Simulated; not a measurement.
# N on CuO (001), part 3 of 3

The task, for CuO: cut and relax a (001) slab, then compare the adsorption sites of N.

DFT PBE, scalar-relativistic, plane waves, PAW. Earlier steps stand in the parts before.

**5. N put at a hollow (nearest O) site**

Contents of input.yaml:

```yaml
crystal:
  lattice:
    - [2.9487032657, 0.0, 0.0]
    - [-0.0081921842, 2.9486918858, 0.0]
    - [0.0, 0.0, 29.3025242215]
  atoms:
    - { symbol: O, position: [0.5, 0.5, 0.2900773987] }
    - { symbol: Cu, position: [0.5, 0.0, 0.3340263608] }
    - { symbol: O, position: [0.5, 0.5, 0.3779753229] }
    - { symbol: Cu, position: [0.0, 0.5, 0.421924285] }
    - { symbol: O, position: [0.5, 0.5, 0.4657970641] }
    - { symbol: Cu, position: [0.5, 0.0, 0.5095556246] }
    - { symbol: O, position: [0.5, 0.5, 0.5534306575] }
    - { symbol: Cu, position: [0.0, 0.5, 0.597377592] }
    - { symbol: O, position: [0.5, 0.5, 0.6352436854] }
    - { symbol: "N", position: [0.0, 1.0, 0.6454817112] }
basis:
  ecutwfc: 420
kpoints:
  mp_grid: { grid: [10, 10, 1] }
hamiltonian:
  xc: pbe
scf:
  occupations: { method: gaussian, width: 0.1 }
output:
  forces: true
  eigenvalues: true
relax:
  adjacent_minimum: "off"
  f_tol: 0.03
  max_steps: 70
  constraints: [{ sites: [0, 1, 2, 3] }]
efield:
  axis: 3
  dipole_correction: true
  ramp_width: 0.04
```

On the command line:

```console
dft run input.yaml --threads 2 --pin off --max-ram 5120MiB --backend cpu --events-out ev --progress --plain --runs-dir out
```

What it wrote:

```text
Warning: RAYON_NUM_THREADS=2 ignored (pool sized by the plan → 2); use --threads N
Engine: dft, aarch64-unknown-linux-gnu
Pseudopotentials: kind: paw
Pseudopotential: O, paw, valence charge 6, recommended cutoff 420 eV (normal), O.paw
Pseudopotential: Cu, paw, valence charge 19, recommended cutoff 420 eV (normal), Cu.paw
Pseudopotential: N, paw, valence charge 5, recommended cutoff 420 eV (normal), N.paw
Functional definition: PBE
  parameter kappa = 0.804
  parameter beta = 0.06672455060314922
  exchange = pbe_x(kappa = kappa, mu = beta*pi^2/3)
  correlation = pbe_c(beta = beta)
Crystal: 10 atoms, lattice volume = 254.780 Å³
Basis set: ecut = 420 eV, 4845 PW (Γ), exchange–correlation on 40×40×400 points (8 copies of the dense FFT grid, shifted against one another)
Bands: 67, of which v1, the nominal top of the filled ones, is band 56 counted from 1 (55 counted from 0)
Symmetry: 2 space group operations
Space group: P2 (ITA 3), of the structure as read, at distance tolerance 6.3e-5 Å
k-points: 52 of 100
Non-local potential: O, projectors of the file, l = 0: 2, l = 1: 2, l = 2: 1
Non-local potential: Cu, projectors of the file, l = 0: 3, l = 1: 2, l = 2: 3, l = 3: 1
Non-local potential: N, projectors of the file, l = 0: 2, l = 1: 2, l = 2: 1
PAW form: soft (Blöchl's): semilocal exchange-correlation on the pseudo side does not see the compensation charge
PAW one-centre angular grid: O, 110 points (default); XC on 64 Gauss nodes
PAW one-centre angular grid: Cu, 590 points (default); XC on 64 Gauss nodes
PAW one-centre angular grid: N, 110 points (default); XC on 64 Gauss nodes
Initial density: superposition of atomic densities (neutral atoms: chi_scale 0, normalization atom), corrected by the library's trained network
Initial wavefunctions: pseudopotential atomic-orbital guess
Functional: x = pbe(κ = 0.804, μ = 0.2195149727645171), c = pbe(β = 0.06672455060314922)
SCF iter   1: F=—  HF=-29707.197534 eV  |F-HF|=—  |Δ(HF+E_count)|=         —  Δρ=1.19e-2  dr2=8.86e-1  ethr=1.77e-3  p=0.052 e·Å  D=3.73e-2 V/Å  ΔV_dip=-1.09 eV  dr2_dipole=1.20e-2  V_vac-E_F(+/−)=7.45/8.54 eV  ⟨swp⟩=7.7  Hψ=15427  notcnv=0  defer=59
efield: sawtooth ramp at fractional position 0.9478 (placed from the atoms, in the widest stretch of the axis that holds none; the zero of the levels goes with the place), width 0.0400; the density the first Hamiltonian is built on has a dipole p = 0.052 e·Å; the dipole correction subtracts the counter field D = 3.73e-2 V/Å, which shifts the + side's vacuum level by -1.09 eV against the − side's; the planar-averaged density in the ramp window peaks in size at 9.7e-6 e/Å³
preconditioner: auto → LDOS  [metal: Δε(μ)=0.005 eV  Ē_g=10.120 eV  σ=0.100 eV  W_gap=0.03  n_scr=58 (ndim 8)  ℏωp=20.7 eV  f_vac=0.572  D(μ)=7.76/eV (n_scr^D=56)  β→1.0]
SCF iter   2: F=—  HF=-29707.163741 eV  |F-HF|=—  |Δ(HF+E_count)|=   3.38e-2  Δρ=4.78e-3  dr2=2.42e-1  ethr=7.99e-4  p=0.053 e·Å  D=3.75e-2 V/Å  ΔV_dip=-1.10 eV  dr2_dipole=1.22e-1  V_vac-E_F(+/−)=7.36/8.46 eV  ⟨swp⟩=2.0  Hψ=4293  notcnv=0  defer=168
SCF iter   3: F=—  HF=-29707.165394 eV  |F-HF|=—  |Δ(HF+E_count)|=   1.65e-3  Δρ=3.15e-3  dr2=3.68e-2  ethr=2.18e-4  p=0.055 e·Å  D=3.94e-2 V/Å  ΔV_dip=-1.16 eV  dr2_dipole=9.31e-6  V_vac-E_F(+/−)=7.32/8.47 eV  ⟨swp⟩=1.1  Hψ=3316  notcnv=0  defer=168
SCF iter   4: F=—  HF=-29707.164924 eV  |F-HF|=—  |Δ(HF+E_count)|=   4.70e-4  Δρ=9.26e-4  dr2=4.79e-3  ethr=3.31e-5  p=0.056 e·Å  D=3.98e-2 V/Å  ΔV_dip=-1.17 eV  dr2_dipole=2.99e-4  V_vac-E_F(+/−)=7.29/8.45 eV  ⟨swp⟩=1.3  Hψ=3344  notcnv=0  defer=168
SCF iter   5: F=—  HF=-29707.164628 eV  |F-HF|=—  |Δ(HF+E_count)|=   2.96e-4  Δρ=4.32e-4  dr2=5.87e-4  ethr=4.31e-6  p=0.057 e·Å  D=4.02e-2 V/Å  ΔV_dip=-1.18 eV  dr2_dipole=5.31e-5  V_vac-E_F(+/−)=7.27/8.45 eV  ⟨swp⟩=1.7  Hψ=4151  notcnv=0  defer=168
SCF iter   6: F=—  HF=-29707.164641 eV  |F-HF|=—  |Δ(HF+E_count)|=   1.31e-5  Δρ=1.06e-4  dr2=3.52e-5  ethr=5.29e-7  p=0.057 e·Å  D=4.03e-2 V/Å  ΔV_dip=-1.18 eV  dr2_dipole=4.41e-6  V_vac-E_F(+/−)=7.27/8.45 eV  ⟨swp⟩=2.1  Hψ=4511  notcnv=0  defer=168
SCF iter   7: F=-29707.164651 eV  HF=-29707.164660 eV  |F-HF|=8.32e-6  |Δ(HF+E_count)|=   1.81e-5  Δρ=6.66e-5  dr2=1.56e-5  ethr=2.03e-8  p=0.057 e·Å  D=4.03e-2 V/Å  ΔV_dip=-1.18 eV  dr2_dipole=9.45e-7  V_vac-E_F(+/−)=7.27/8.45 eV  ⟨swp⟩=14.8  Hψ=16309  notcnv=0
SCF 1 converged in 7 iterations: F = -29707.164651 eV  dr2 = 1.56e-5
relax step   1: F+E_penalty+E_count = -29707.16465133 eV  Δ(F+E_penalty+E_count) = +0.000e0 eV  max|allowed force component| = 2.709e0 eV/Å  Δτ_max = 0.0000 Å  (7 SCF iters, dr2 threshold 2.25e-5 eV, accepted)
[... 13 lines left out ...]
relax step   2: F+E_penalty+E_count = -29707.36170860 eV  Δ(F+E_penalty+E_count) = -1.971e-1 eV  max|allowed force component| = 1.904e0 eV/Å  Δτ_max = 0.1034 Å  (7 SCF iters, dr2 threshold 1.00e-4 eV, accepted)
[... 12 lines left out ...]
relax step   3: F+E_penalty+E_count = -29707.58605149 eV  Δ(F+E_penalty+E_count) = -2.243e-1 eV  max|allowed force component| = 4.337e-1 eV/Å  Δτ_max = 0.2000 Å  (7 SCF iters, dr2 threshold 1.00e-4 eV, accepted)
[... 11 lines left out ...]
relax step   4: F+E_penalty+E_count = -29707.59684700 eV  Δ(F+E_penalty+E_count) = -1.080e-2 eV  max|allowed force component| = 2.993e-1 eV/Å  Δτ_max = 0.0898 Å  (8 SCF iters, dr2 threshold 1.18e-5 eV, accepted)
[... 11 lines left out ...]
relax step   5: F+E_penalty+E_count = -29707.60369886 eV  Δ(F+E_penalty+E_count) = -6.852e-3 eV  max|allowed force component| = 3.856e-2 eV/Å  Δτ_max = 0.0404 Å  (8 SCF iters, dr2 threshold 5.60e-6 eV, accepted)
[... 12 lines left out ...]
relax step   6: F+E_penalty+E_count = -29707.60377176 eV  Δ(F+E_penalty+E_count) = -7.290e-5 eV  max|allowed force component| = 6.389e-4 eV/Å  Δτ_max = 0.0033 Å  (9 SCF iters, accepted)
SCF converged after 9 iterations
Free energy (F): -29707.603772 eV
Harris-Foulkes:  -29707.603772 eV  (|F-HF|=4.58e-8)
Internal energy: -29707.562879 eV  (E = F + TS)
E sigma→0 (E₀):  -29707.583325 eV
Entropy (-TS):   -0.040893 eV (-4.089 meV/atom)
Fermi energy:    -0.695625 eV
Dipole field:    D = 0.029572 V/Å  (p = 0.041638 e·Å, saw-weighted, corrected)
Work function:   Φ+ = 7.5759 eV   Φ− = 8.4425 eV
Levels:          The Fermi level and band energies are counted from a zero that moves with the ramp; work functions are not
--- Per-component energies (eV) ---
  E_band       = -3091.766442
  E_kinetic    = 2162.922649
  E_local      = -256120.705224  (includes V_loc(G=0)·N_el)
  E_nonlocal   = 1837.225168
  E_hartree    = 125993.537569
  E_xc         = -774.801842
  E_vxc        = -992.650237  (∫ρ·V_xc dr)
  E_paw        = -7545.936815  (= ΣΔE_a)
  E_vpaw       = -1964.968136  (= ΣTr[D̂ρ^β])
  E_aug_tail   = 0.013182  (compensation charges beyond the density's cutoff)
  E_efield     = 0.000616  (sawtooth field / dipole correction)
  E_vefield    = -0.651382  (∫n·V_field dr)
  E_ewald      = 104740.181818
  E_smearing   = -0.040893  (= −TS)
  E_closure    = 0.000000  (closes the sum)
  Σ components = -29707.603772   (vs F -29707.603772, Δ=0.00e0)
--- Forces (eV/Å), atoms counted from 1 ---
  atom   1  O      0.00000000     0.00000000     2.18903299
  atom   2  Cu    -0.00000000     0.00000000    -1.89694948
  atom   3  O     -0.00000000    -0.00000000    -0.23759043
  atom   4  Cu    -0.00000000    -0.00000000    -0.05438136
  atom   5  O      0.00000000    -0.00000000     0.00034687
  atom   6  Cu     0.00000000     0.00000000     0.00017261
  atom   7  O     -0.00000000    -0.00000000    -0.00063891
  atom   8  Cu    -0.00000000    -0.00000000    -0.00058828
  atom   9  O      0.00000000    -0.00000000     0.00059434
  atom  10  N     -0.00000000     0.00000000    -0.00002308
  max |Σ_I F_I| component: 2.47e-5 eV/Å
--- Band table (eV; the first three rows and the last of 52) ---
  k-point 0: bands = ["-113.6713", "-113.6083", "-113.5315", "-113.3743", "-71.2508", "-71.2103", "-71.0599", "-71.0262", "-71.0176", "-70.9522", "-70.9429", "-70.8706", "-70.8175", "-70.5980", "-70.5804", "-70.5474", "-20.3220", "-20.1269", "-19.7331", "-19.1836", "-17.5396", "-12.6116", "-8.2873", "-7.1005", "-6.2095", "-6.0908", "-6.0645", "-5.9166", "-5.8665", "-5.8513", "-4.8192", "-4.5461", "-4.3881", "-4.3135", "-4.2629", "-4.0516", "-4.0054", "-3.8722", "-3.4926", "-3.4857", "-3.2447", "-3.2087", "-3.1331", "-3.0908", "-3.0799", "-2.9882", "-2.9008", "-2.7221", "-2.6938", "-2.6199", "-2.2770", "-2.1878", "-1.0420", "-0.8065", "-0.2439", "-0.1701", "0.1543", "0.3236", "1.3287", "1.6190", "1.7476", "2.5014", "3.8448", "5.6903", "6.5223", "7.3032", "7.4308"]
[... 3 lines left out ...]
--- Relaxed structure (6 steps of the walk, 6 accepted, 0 SCFs on fresh bases) ---
  F+E_penalty+E_count = -29707.60377176 eV   max|allowed force component| = 6.389e-4 eV/Å
  atoms:
    - { symbol: O, position: [0.5, 0.5, 0.2900773987] }
    - { symbol: Cu, position: [0.49999999999999994, 0.0, 0.3340263608] }
    - { symbol: O, position: [0.5, 0.5, 0.3779753229] }
    - { symbol: Cu, position: [2.168404344971009e-19, 0.5, 0.421924285] }
    - { symbol: O, position: [0.5, 0.5, 0.4660536395646723] }
    - { symbol: Cu, position: [0.49999999999999994, -1.448853765605773e-35, 0.5097802548909277] }
    - { symbol: O, position: [0.5, 0.5, 0.5522841300616285] }
    - { symbol: Cu, position: [3.0357660829594124e-18, 0.5, 0.599584126594671] }
    - { symbol: O, position: [0.5, 0.5, 0.6481710383075017] }
    - { symbol: N, position: [4.336808689942018e-19, 1.0, 0.6456595152457761] }
```

Run time: 3.7 min. Hardware: 2 threads of Arm Neoverse V2, shared host; peak memory 0.93 GiB.

The steps of the relaxation:

| step | E - E(step 1) (eV/cell) | largest force component (eV/Å) |
| --- | --- | --- |
| 1 | 0.0000 | 2.7089 |
| 2 | -0.1971 | 1.9042 |
| 3 | -0.4214 | 0.4337 |
| 4 | -0.4322 | 0.2993 |
| 5 | -0.4390 | 0.0386 |
| 6 | -0.4391 | 0.0006 |

Step 1 is the start.

This gives work function 7.58 eV (top face), 8.44 eV (bottom face); dipole along +c 0.042 e·Å per cell.

Plane-averaged electrostatic potential energy of an electron across the slab, counted from the Fermi level:

(z (Å), V (eV)): (2.64, 8.44), (3.22, 8.44), (3.52, 8.44), (4.10, 8.44), (4.40, 8.44), (4.98, 8.44), (5.27, 8.44), (5.86, 8.44), (6.15, 8.44), (6.74, 8.41), (7.33, 8.19), (7.62, 7.68), (8.20, 1.19), (8.50, -1.64), (9.08, -1.69), (9.38, -6.03), (9.96, -9.38), (10.26, -5.82), (10.84, -3.66), (11.13, -4.34), (11.72, -3.38), (12.31, -10.22), (12.60, -9.14), (13.19, -2.68), (13.48, -3.99), (14.07, -2.92), (14.36, -4.16), (14.94, -10.20), (15.24, -8.37), (15.82, -3.08), (16.41, -3.11), (16.70, -1.30), (17.29, -8.51), (17.58, -10.13), (18.17, -3.99), (18.46, -5.25), (19.05, -12.18), (19.34, -4.81), (19.93, 6.34), (20.22, 7.17), (20.80, 7.53), (21.39, 7.57), (21.68, 7.57), (22.27, 7.57), (22.56, 7.57), (23.15, 7.58), (23.44, 7.58), (24.03, 7.58), (24.32, 7.58), (24.91, 7.58)

**6. Changing settings: mp_grid.grid [5, 5, 1], hubbard.sites [{species: Cu, l: d, u_eff: 3.0}], hubbard.double_counting amf**

Contents of input.yaml:

```yaml
crystal:
  lattice:
    - [2.9487032657, 0.0, 0.0]
    - [-0.0081921842, 2.9486918858, 0.0]
    - [0.0, 0.0, 29.3025242215]
  atoms:
    - { symbol: O, position: [0.5, 0.5, 0.2900773987] }
    - { symbol: Cu, position: [0.5, 0.0, 0.3340263608] }
    - { symbol: O, position: [0.5, 0.5, 0.3779753229] }
    - { symbol: Cu, position: [0.0, 0.5, 0.421924285] }
    - { symbol: O, position: [0.5, 0.5, 0.4660536396] }
    - { symbol: Cu, position: [0.5, 0.0, 0.5097802549] }
    - { symbol: O, position: [0.5, 0.5, 0.5522841301] }
    - { symbol: Cu, position: [0.0, 0.5, 0.5995841266] }
    - { symbol: O, position: [0.5, 0.5, 0.6481710383] }
    - { symbol: "N", position: [0.0, 1.0, 0.6456595152] }
basis:
  ecutwfc: 420
kpoints:
  mp_grid: { grid: [5, 5, 1] }
hamiltonian:
  xc: pbe
  hubbard: { sites: [{ species: Cu, l: d, u_eff: 3.0 }], double_counting: amf }
scf:
  occupations: { method: gaussian, width: 0.1 }
output:
  forces: true
  eigenvalues: true
efield:
  axis: 3
  dipole_correction: true
  ramp_width: 0.04
```

On the command line:

```console
dft run input.yaml --threads 2 --pin off --max-ram 5120MiB --backend cpu --events-out ev --progress --plain --runs-dir out
```

What it wrote, shortened:

```text
Warning: RAYON_NUM_THREADS=2 ignored (pool sized by the plan → 2); use --threads N
O: projections on atomic orbitals take those of the free atom [He] 2s2 2p4, of charge +0.00 (hamiltonian.pseudopotentials.projection_atoms); the dataset's partial waves leave at most 1.9e-8 of an orbital's norm unspanned inside its sphere
[...]
  atom   1  O      0.00000000     0.00000000     2.30196798
  atom   2  Cu    -0.00000000     0.00000000    -1.97925231
  atom   3  O     -0.00000000    -0.00000000    -0.29794740
  atom   4  Cu    -0.00000000     0.00000000    -0.02957652
  atom   5  O     -0.00000000    -0.00000000    -0.02356192
  atom   6  Cu     0.00000000     0.00000000     0.08136148
  atom   7  O     -0.00000000    -0.00000000    -0.09589578
  atom   8  Cu     0.00000000    -0.00000000     0.23387364
[...]
--- Band table (eV; the first three rows and the last of 13) ---
[...]
Occupation matrices written to <dir>
```

Wall time 53 s (2 threads of Arm Neoverse V2, shared host); peak memory 0.61 GiB.

```tsv
run	ending	energy change	gap (eV)	force (eV/Å)	cycles	time
step 5	converged	0	0.00	2.19	-	3.7 min
variant	converged	-48.9 meV/atom (Hubbard term changed: no physical gain or loss)	0.00	2.30	51	53 s
```

Changing the k-point mesh, Hubbard U and double counting of the Hubbard term moves the energy by -48.9 meV/atom, and the largest force goes from 2.19 to 2.30 eV/Å. The U term adds an energy of its own, so the shift says nothing about which run is better.

**7. Adsorption of N: the sites compared**

The adsorption energy counts from the clean slab and the free N (-378.730 eV, from a separate run in a box, with its spin free); negative means bound. Places are fractions of a and b; there is one adsorbate per 8.7 Å². Heights count from the highest slab atom, and bonded means within 1.25 times the sum of covalent radii.

| start | ends at | E_ads (eV) | height (Å) | shortest contact (Å) | Δφ, top (eV) | Δ dipole (e·Å) |
| --- | --- | --- | --- | --- | --- | --- |
| top (O) at (0.50, 0.50) | (0.50, 0.50), 1 bonded | -3.81 | 1.20 | N–O 1.20 | -2.05 | +0.097 |
| hollow (nearest O) at (0.00, 0.00) | (0.00, 0.00), 2 bonded | -0.60 | -0.07 | N–Cu 2.00 | -0.70 | +0.031 |

**8. Results**

The summary covers parts 1 to 3.

| quantity | value |
| --- | --- |
| clean slab: work function | 8.27 eV (top face), 8.50 eV (bottom face) |
| clean slab: dipole along +c | 0.011 e·Å per cell |
| N: lowest end | E_ads -3.81 eV, from the top (O) start, 1 bonded, 1.20 Å high |

The strongest binding of N is 3.81 eV, a strong chemical bond when counted from the free atom, not from the element's molecule or solid; the ends span 3.21 eV. It lowers the work function by 2.05 eV, as a dipole layer with its positive end outwards does. The slab runs have no spin polarisation, while the free adsorbate has its spin; a moment that survived on the surface would lower E_ads. A start on a symmetric site keeps its symmetry, so an end may be a saddle point and not a minimum. The final runs have no spin polarisation, so a magnetic state may lie lower.
